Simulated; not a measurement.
**BP2: a trial structure relaxed**

The task: take a trial cell of BP2 to zero force and stress.

Method: DFT PBE, scalar-relativistic, plane waves, PAW.

## 1. The structure to begin with

Symmetry: P3m1, No. 156, trigonal system. Conventional cell: a = 2.938 Å, b = 2.938 Å, c = 16.000 Å, α = 90.00°, β = 90.00°, γ = 120.00°. B (site symmetry 3m) has 6 P at 1.95 to 1.98 Å as nearest neighbours. P (site symmetry 3m) has 3 B at 1.95 Å as nearest neighbours. Around P (site symmetry 3m) lie 3 B at 1.98 Å.

As a file:

```xyz
3
Lattice="2.9384 0.0000 0.0000 -1.4692 2.5447 0.0000 0.0000 0.0000 16.0000" Properties=species:S:1:pos:R:3 pbc="T T F"
B     0.0000    0.0000    8.0323
P     1.4692    0.8482    8.9966
P     0.0000    1.6965    7.0034
```

The cell is invented: species swapped into a sheet modelled on a layer of CoS2, with B on the Co sites and P on the S sites. The dimensions are guesses.

Only a and b are periodic; c spans vacuum, so the box's volume, pressure and space group aren't properties of the sheet.

## 2. A first look at the guess

input.yaml reads:

```yaml
crystal:
  lattice:
    - [2.93841697, 0.0, 0.0]
    - [-1.46920848, 2.5447436, 0.0]
    - [0.0, 0.0, 16.0]
  atoms:
    - { symbol: B, position: [0.0, 0.0, 0.50201715] }
    - { symbol: P, position: [0.66666667, 0.33333333, 0.56228656] }
    - { symbol: P, position: [0.33333333, 0.66666667, 0.43771344] }
  periodic: [true, true, false]
basis:
  ecutwfc: 420
kpoints:
  mp_grid: { grid: [6, 6, 1] }
hamiltonian:
  xc: pbe
scf:
  occupations: { method: gaussian, width: 0.1 }
  lower_state_search: "off"
output:
  forces: true
  stress: true
  eigenvalues: true
```

Started as:

```console
dft run input.yaml --threads 1 --pin off --max-ram 2048MiB --backend cpu --events-out ev --progress --plain --runs-dir out
```

The program printed (excerpt; [...] marks lines left out):

```text
[...]
SCF converged after 9 iterations
Free energy (F): -1664.486121 eV
[...]
E sigma→0 (E₀):  -1664.479368 eV
Entropy (-TS):   -0.013504 eV (-4.501 meV/atom)
Fermi energy:    -4.804915 eV
[...]
--- Forces (eV/Å), atoms counted from 1 ---
  atom   1  B      0.00000000    -0.00000000    -0.27524204
  atom   2  P     -0.00000000     0.00000000     3.61426006
  atom   3  P      0.00000000    -0.00000000    -3.33890792
[...]
--- 2D stress c σ (N/m, compression-positive) ---
       11.165186      -0.000000       0.000000
       -0.000000      11.165186       0.000000
        0.000000       0.000000       0.000000
  P = ½ c Tr σ = 11.1652 N/m
--- Band table (eV; the first three rows and the last of 7) ---
  k-point 0: bands = ["-23.0265", "-17.3458", "-10.4746", "-6.4572", "-6.4572", "-5.4230", "-3.7621", "-3.7621", "-0.7119 (-0.7137°)", "-0.2705", "0.5834"]
[...]
  ° read free of the cell's end (the report's vacuum.weakly_bound_levels)
```

Wall time 2.8 s (1 thread of Arm Neoverse V2, shared host); peak memory 0.32 GiB.

Read-out: largest force 3.61 eV/Å, gap on this mesh none (metal). A guess like this is first relaxed loosely on the coarse mesh.

(Part 1 of 4 ends here.)
